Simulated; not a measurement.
# CH5FOSi: a spread of methods and bases

Aim: run CH5FOSi under a spread of inputs, and see what each costs and gives.

The runs use an electronic-structure code, Gaussian basis; the settings change from run to run.

## Step 1: The molecule

The geometry comes from an earlier relaxation with PBE0-D4 in a triple-zeta def2 set; it is a stationary point, not always the lowest conformer.

SMILES `C[SiH](O)F`, 9 atoms, charge 0, spin multiplicity 1.

Atoms are counted from 1 here; the program's logs count them from 0.

Bond lengths: C1–Si2 1.851 Å, C1–H5 1.093 Å, C1–H6 1.093 Å, C1–H7 1.093 Å, Si2–O3 1.634 Å, Si2–F4 1.601 Å, Si2–H8 1.477 Å, O3–H9 0.958 Å. Angles: Si2–C1–H5 110.5°, Si2–C1–H6 110.6°, Si2–C1–H7 111.4°, H5–C1–H6 108.2°, H5–C1–H7 107.7°, H6–C1–H7 108.2°, C1–Si2–O3 113.2°, C1–Si2–F4 107.2°, C1–Si2–H8 113.7°, O3–Si2–F4 109.7°, O3–Si2–H8 105.3°, F4–Si2–H8 107.6°, Si2–O3–H9 119.0°.

## Step 2: SVWN5/6-31G*

Options: charge +1, multiplicity 2, atoms shaken by 0.03 Å, high accuracy.

in.yaml

```yaml
crystal:
  periodic: [false, false, false]
  atoms:
    - {symbol: C, position_ang: [-0.992190, 0.394409, 0.236569]}
    - {symbol: Si, position_ang: [0.576772, -0.120527, -0.442485]}
    - {symbol: O, position_ang: [1.674732, -0.419328, 0.574095]}
    - {symbol: F, position_ang: [0.370157, -1.323839, -1.452215]}
    - {symbol: H, position_ang: [-1.799860, 0.630947, -0.596854]}
    - {symbol: H, position_ang: [-0.947730, 1.295034, 0.873230]}
    - {symbol: H, position_ang: [-1.486545, -0.438975, 0.742083]}
    - {symbol: H, position_ang: [1.200978, 0.958922, -1.336730]}
    - {symbol: H, position_ang: [1.449618, -1.054153, 1.344150]}
basis:
  gaussian: {orbitals: "6-31G*"}
total_charge: 1
magnetization: {spin_polarized: true, initial_magnetization: 1}
hamiltonian: {xc: {name: SVWN5}}
accuracy: high
```

Run with:

```
dft run in.yaml --threads 2 --pin off --events-out ev --progress --plain --max-ram 32768MiB --backend cpu
```

The program printed:

```text
Functional definition: SVWN5
  name "SVWN5"
  cite "Dirac, Proc. Camb. Phil. Soc. 26, 376 (1930) doi:10.1017/S0305004100016108"
  cite "Slater, Phys. Rev. 81, 385 (1951) doi:10.1103/PhysRev.81.385"
  cite "Vosko, Wilk & Nusair, Can. J. Phys. 58, 1200 (1980) doi:10.1139/p80-159"
  exchange = slater_x
  correlation = vwn5_c
1658 factors; integrals over basis functions are off by at most 3.7e-9 eV
mean field evaluation 1: about -13654.7427 eV, gradient 7.7e1 eV
mean field evaluation 2: about -13586.0772 eV, gradient 1.4e2 eV
mean field evaluation 4: about -13675.3502 eV, gradient 1.8e1 eV
mean field evaluation 8: about -13677.3156 eV, gradient 8.1e-1 eV
mean field evaluation 16: about -13677.3141 eV, gradient 3.7e-4 eV
mean field evaluation 32: about -13677.0852 eV, gradient 5.5e0 eV
mean field -13677.31406341 eV, -502.6320210139 hartree, gradient 2.9e-8 eV, S^2 0.751925; 3 other end points of the search recorded, 0 dependent functions left out
reference -13677.31406664 eV, -502.6320211325 hartree; 21, 20 occupied and 53, 54 virtual orbitals, 1658 factors
Total energy: -13677.31406664 eV, -502.6320211325 hartree
```

Run time: 4.8 s. Hardware: 2 threads, shared host.

⟨S²⟩ 0.752.

## Step 3: r2SCAN/pcseg-2

This run has charge -1, multiplicity 2, density fitting with def2-universal-jkfit, rVV10 dispersion.

in.yaml

```yaml
crystal:
  periodic: [false, false, false]
  atoms:
    - {symbol: C, position_ang: [-1.059181, 0.382684, 0.202145]}
    - {symbol: Si, position_ang: [0.598658, -0.059391, -0.491686]}
    - {symbol: O, position_ang: [1.699823, -0.425999, 0.658760]}
    - {symbol: F, position_ang: [0.386085, -1.319198, -1.457197]}
    - {symbol: H, position_ang: [-1.759283, 0.624188, -0.601488]}
    - {symbol: H, position_ang: [-0.982086, 1.251651, 0.860097]}
    - {symbol: H, position_ang: [-1.483979, -0.444987, 0.776749]}
    - {symbol: H, position_ang: [1.213980, 1.018011, -1.292552]}
    - {symbol: H, position_ang: [1.474582, -1.073057, 1.328174]}
basis:
  gaussian: {orbitals: pcseg-2, fitting: {mean_field: def2-universal-jkfit}}
total_charge: -1
magnetization: {spin_polarized: true, initial_magnetization: 1}
hamiltonian: {xc: {name: r2SCAN}, dispersion: rvv10}
```

Same command.

The program printed:

```text
Functional definition: r2SCAN+rVV10
  name "r2SCAN+rVV10"
  cite "Furness, Kaplan, Ning, Perdew & Sun, J. Phys. Chem. Lett. 11, 8208 (2020) doi:10.1021/acs.jpclett.0c02405"
  cite "Furness, Kaplan, Ning, Perdew & Sun, J. Phys. Chem. Lett. 11, 9248 (2020) doi:10.1021/acs.jpclett.0c03077"
  cite "Vydrov & Van Voorhis, J. Chem. Phys. 133, 244103 (2010) doi:10.1063/1.3521275"
  cite "Sabatini, Gorni & de Gironcoli, Phys. Rev. B 87, 041108(R) (2013) doi:10.1103/PhysRevB.87.041108"
  cite "Ning et al., Phys. Rev. B 106, 075422 (2022) doi:10.1103/PhysRevB.106.075422"
  parent "r2scan"
  parameter k0 = 0.174
  parameter k1 = 0.065
  parameter a1 = 4.9479
  exchange = r2scan_x(k0 = k0, k1 = k1, a1 = a1)
  correlation = r2scan_c + rvv10(11.95, 0.0093)
447 factors; integrals over basis functions are off by at most 1.2e0 eV
mean field evaluation 1: about -13751.9080 eV, gradient 4.2e1 eV
mean field evaluation 2: about -13740.2908 eV, gradient 6.2e1 eV
mean field evaluation 4: about -13759.8133 eV, gradient 5.1e0 eV
mean field evaluation 8: about -13759.8910 eV, gradient 9.3e-2 eV
mean field evaluation 16: about -13759.8955 eV, gradient 5.6e-4 eV
mean field evaluation 32: about -13758.9029 eV, gradient 6.8e0 eV
mean field -13759.89545235 eV, -505.6668310819 hartree, gradient 2.7e-5 eV, S^2 0.751085; 6 other end points of the search recorded, 0 dependent functions left out
reference -13759.89547068 eV, -505.6668317552 hartree; 22, 21 occupied and 172, 173 virtual orbitals, 447 factors
Total energy: -13759.89547068 eV, -505.6668317552 hartree
```

Wall time 22 s (2 threads, shared host).

⟨S²⟩ 0.751.

## Step 4: wB97X/def2-SVPD

Options: atoms shaken by 0.03 Å.

in.yaml

```yaml
crystal:
  periodic: [false, false, false]
  atoms:
    - {symbol: C, position_ang: [-1.008830, 0.397950, 0.195881]}
    - {symbol: Si, position_ang: [0.645162, -0.031991, -0.499897]}
    - {symbol: O, position_ang: [1.662052, -0.455408, 0.654149]}
    - {symbol: F, position_ang: [0.422153, -1.331756, -1.454922]}
    - {symbol: H, position_ang: [-1.762438, 0.592884, -0.619335]}
    - {symbol: H, position_ang: [-0.966281, 1.237699, 0.822134]}
    - {symbol: H, position_ang: [-1.537575, -0.400916, 0.748767]}
    - {symbol: H, position_ang: [1.230647, 1.007649, -1.292754]}
    - {symbol: H, position_ang: [1.487655, -1.103123, 1.357254]}
basis:
  gaussian: {orbitals: def2-SVPD}
hamiltonian: {xc: {name: wB97X}}
output: {forces: true}
```

Same command.

The program printed:

```text
Functional definition: wB97X
  name "wB97X"
  cite "Chai & Head-Gordon, J. Chem. Phys. 128, 084106 (2008) doi:10.1063/1.2834918"
  cite "Becke, J. Chem. Phys. 107, 8554 (1997) doi:10.1063/1.475007"
  parameter omega = 0.3/bohr
  parameter cx = 0.157706
  parameter cx1 = 0.726479
  parameter cx2 = 1.04760
  parameter cx3 = -5.70635
  parameter cx4 = 13.2794
  parameter css1 = -4.33879
  parameter css2 = 18.2308
  parameter css3 = -31.7430
  parameter css4 = 17.2901
  parameter cos1 = 2.37031
  parameter cos2 = -11.3995
  parameter cos3 = 6.58405
  parameter cos4 = -3.78132
  # The coefficients of nought are those of the uniform gas.
  exchange = spin_sum(e_x_unif_sr(omega)*poly(b97_u_x, 1 - cx, cx1, cx2, cx3, cx4)) + cx*exact_x_sr(omega)
      + exact_x_lr(omega)
  correlation = spin_sum(e_c_pw_same_spin*poly(b97_u_same, 1, css1, css2, css3, css4))
      + integral(e_c_pw_opposite_spin*poly(b97_u_opposite, 1, cos1, cos2, cos3, cos4))
1096 factors; their error is unknown
475 factors; integrals over basis functions are off by at most 1.5e-5 eV
mean field evaluation 1: about -13749.3825 eV, gradient 5.7e1 eV
mean field evaluation 2: about -13749.8667 eV, gradient 5.7e1 eV
mean field evaluation 4: about -13755.1005 eV, gradient 1.4e0 eV
mean field evaluation 8: about -13755.1419 eV, gradient 1.5e-1 eV
mean field evaluation 16: about -13755.1419 eV, gradient 1.9e-5 eV
mean field -13755.14190793 eV, -505.4921415464 hartree, gradient 1.9e-5 eV, S^2 0.000000; 0 other end points of the search recorded, 0 dependent functions left out
the calculation of the forces begins
reference -13755.14186910 eV, -505.4921401195 hartree; 21, 21 occupied and 109, 109 virtual orbitals, 1096 factors
Total energy: -13755.14186910 eV, -505.4921401195 hartree
Atom 0 at    -1.008830     0.397950     0.195881 Å, force    -1.584019    -1.468928    -1.696114 eV/Å
Atom 1 at     0.645162    -0.031991    -0.499897 Å, force    -1.908544    -0.292634    -0.405278 eV/Å
Atom 2 at     1.662052    -0.455408     0.654149 Å, force     1.645658    -0.887946     2.158714 eV/Å
Atom 3 at     0.422153    -1.331756    -1.454922 Å, force    -0.080023    -0.364162    -0.520941 eV/Å
Atom 4 at    -1.762438     0.592884    -0.619335 Å, force     0.742494     0.202241     0.384620 eV/Å
Atom 5 at    -0.966281     1.237699     0.822134 Å, force     0.066508     1.672839     1.129193 eV/Å
Atom 6 at    -1.537575    -0.400916     0.748767 Å, force     0.562218    -0.100943     0.104562 eV/Å
Atom 7 at     1.230647     1.007649    -1.292754 Å, force     0.493321     0.687409    -0.503849 eV/Å
Atom 8 at     1.487655    -1.103123     1.357254 Å, force     0.062386     0.552124    -0.650908 eV/Å
Dipole moment:    -0.222255     0.139627     0.375469 e Å
```

Run time: 15 s. Hardware: 2 threads, shared host.

Largest force 2.856 eV/Å, dipole 2.20 D.

## Step 5: B3LYP5/cc-pVDZ

in.yaml

```yaml
crystal:
  periodic: [false, false, false]
  atoms:
    - {symbol: C, position_ang: [-1.059181, 0.382684, 0.202145]}
    - {symbol: Si, position_ang: [0.598658, -0.059391, -0.491686]}
    - {symbol: O, position_ang: [1.699823, -0.425999, 0.658760]}
    - {symbol: F, position_ang: [0.386085, -1.319198, -1.457197]}
    - {symbol: H, position_ang: [-1.759283, 0.624188, -0.601488]}
    - {symbol: H, position_ang: [-0.982086, 1.251651, 0.860097]}
    - {symbol: H, position_ang: [-1.483979, -0.444987, 0.776749]}
    - {symbol: H, position_ang: [1.213980, 1.018011, -1.292552]}
    - {symbol: H, position_ang: [1.474582, -1.073057, 1.328174]}
basis:
  gaussian: {orbitals: cc-pVDZ}
hamiltonian: {xc: {name: B3LYP5}}
```

Launched as before.

The program printed:

```text
Functional definition: B3LYP5
  name "B3LYP5"
  cite "Stephens, Devlin, Chabalowski & Frisch, J. Phys. Chem. 98, 11623 (1994) doi:10.1021/j100096a001"
  cite "Becke, Phys. Rev. A 38, 3098 (1988) doi:10.1103/PhysRevA.38.3098"
  cite "Lee, Yang & Parr, Phys. Rev. B 37, 785 (1988) doi:10.1103/PhysRevB.37.785"
  cite "Vosko, Wilk & Nusair, Can. J. Phys. 58, 1200 (1980) doi:10.1139/p80-159"
  parameter a0 = 0.2
  parameter ax = 0.72
  parameter ac = 0.81
  exchange = (1 - a0 - ax)*slater_x + ax*b88_x + a0*exact_x
  correlation = (1 - ac)*vwn5_c + ac*lyp_c
1013 factors; their error is unknown
mean field evaluation 1: about -13750.4526 eV, gradient 6.8e1 eV
mean field evaluation 2: about -13742.8732 eV, gradient 9.3e1 eV
mean field evaluation 4: about -13759.2530 eV, gradient 3.1e0 eV
mean field evaluation 8: about -13759.2715 eV, gradient 2.8e-2 eV
mean field -13759.30791738 eV, -505.6452395698 hartree, gradient 7.6e-5 eV, S^2 0.000000; 0 other end points of the search recorded, 0 dependent functions left out
reference -13759.30813049 eV, -505.6452474016 hartree; 21, 21 occupied and 64, 64 virtual orbitals, 1013 factors
Total energy: -13759.30813049 eV, -505.6452474016 hartree
```

It took 3.1 s on 2 threads, shared host.

## Step 6: B97/cc-pVTZ

This run has atoms shaken by 0.15 Å.

in.yaml

```yaml
crystal:
  periodic: [false, false, false]
  atoms:
    - {symbol: C, position_ang: [-1.149945, 0.592894, -0.099110]}
    - {symbol: Si, position_ang: [0.903624, -0.180466, -0.472497]}
    - {symbol: O, position_ang: [1.833230, -0.398594, 0.687110]}
    - {symbol: F, position_ang: [0.201410, -1.380288, -1.525026]}
    - {symbol: H, position_ang: [-1.800617, 0.908711, -0.721765]}
    - {symbol: H, position_ang: [-0.864821, 1.004910, 0.891892]}
    - {symbol: H, position_ang: [-1.418408, -0.492514, 0.930331]}
    - {symbol: H, position_ang: [1.153909, 1.182426, -1.522885]}
    - {symbol: H, position_ang: [1.588618, -1.174776, 1.371798]}
basis:
  gaussian: {orbitals: cc-pVTZ}
hamiltonian: {xc: {name: B97}}
output: {forces: true}
```

Same command.

The program printed:

```text
Functional definition: B97
  name "B97"
  cite "Becke, J. Chem. Phys. 107, 8554 (1997) doi:10.1063/1.475007"
  parameter cx = 0.1943
  parameter cx0 = 0.8094
  parameter cx1 = 0.5073
  parameter cx2 = 0.7481
  parameter css0 = 0.1737
  parameter css1 = 2.3487
  parameter css2 = -2.4868
  parameter cos0 = 0.9454
  parameter cos1 = 0.7471
  parameter cos2 = -4.5961
  exchange = spin_sum(e_x_unif_s*poly(b97_u_x, cx0, cx1, cx2)) + cx*exact_x
  correlation = spin_sum(e_c_pw_same_spin*poly(b97_u_same, css0, css1, css2))
      + integral(e_c_pw_opposite_spin*poly(b97_u_opposite, cos0, cos1, cos2))
1061 factors; their error is unknown
mean field evaluation 1: about -13745.6404 eV, gradient 7.8e1 eV
mean field evaluation 2: about -13728.3094 eV, gradient 1.1e2 eV
mean field evaluation 4: about -13757.3749 eV, gradient 5.8e0 eV
mean field evaluation 8: about -13757.4348 eV, gradient 9.1e-2 eV
mean field evaluation 16: about -13757.4453 eV, gradient 1.4e-4 eV
mean field -13757.44532341 eV, -505.5767905040 hartree, gradient 2.8e-5 eV, S^2 0.000000; 0 other end points of the search recorded, 0 dependent functions left out
the calculation of the forces begins
reference -13757.44534752 eV, -505.5767913900 hartree; 21, 21 occupied and 173, 173 virtual orbitals, 1061 factors
Total energy: -13757.44534752 eV, -505.5767913900 hartree
Atom 0 at    -1.149945     0.592894    -0.099110 Å, force     8.688257    -6.611844     9.878378 eV/Å
Atom 1 at     0.903624    -0.180466    -0.472497 Å, force    -9.798214     3.848568    -8.967823 eV/Å
Atom 2 at     1.833230    -0.398594     0.687110 Å, force     2.693532    -4.237930     6.667165 eV/Å
Atom 3 at     0.201410    -1.380288    -1.525026 Å, force     2.395382     0.969220     1.678268 eV/Å
Atom 4 at    -1.800617     0.908711    -0.721765 Å, force    -4.673970     1.853716    -4.017000 eV/Å
Atom 5 at    -0.864821     1.004910     0.891892 Å, force    -0.796421     1.798320    -1.151272 eV/Å
Atom 6 at    -1.418408    -0.492514     0.930331 Å, force    -0.365458     1.964765    -3.397134 eV/Å
Atom 7 at     1.153909     1.182426    -1.522885 Å, force     0.853452    -2.336082     1.567126 eV/Å
Atom 8 at     1.588618    -1.174776     1.371798 Å, force     1.003440     2.751268    -2.257709 eV/Å
Dipole moment:     0.405182    -0.125872     0.539491 e Å
```

Run time: 12 s. Hardware: 2 threads, shared host; peak memory 0.45 GiB.

Largest force 14.724 eV/Å, dipole 3.30 D.

(Part 1 of 2 ends here.)
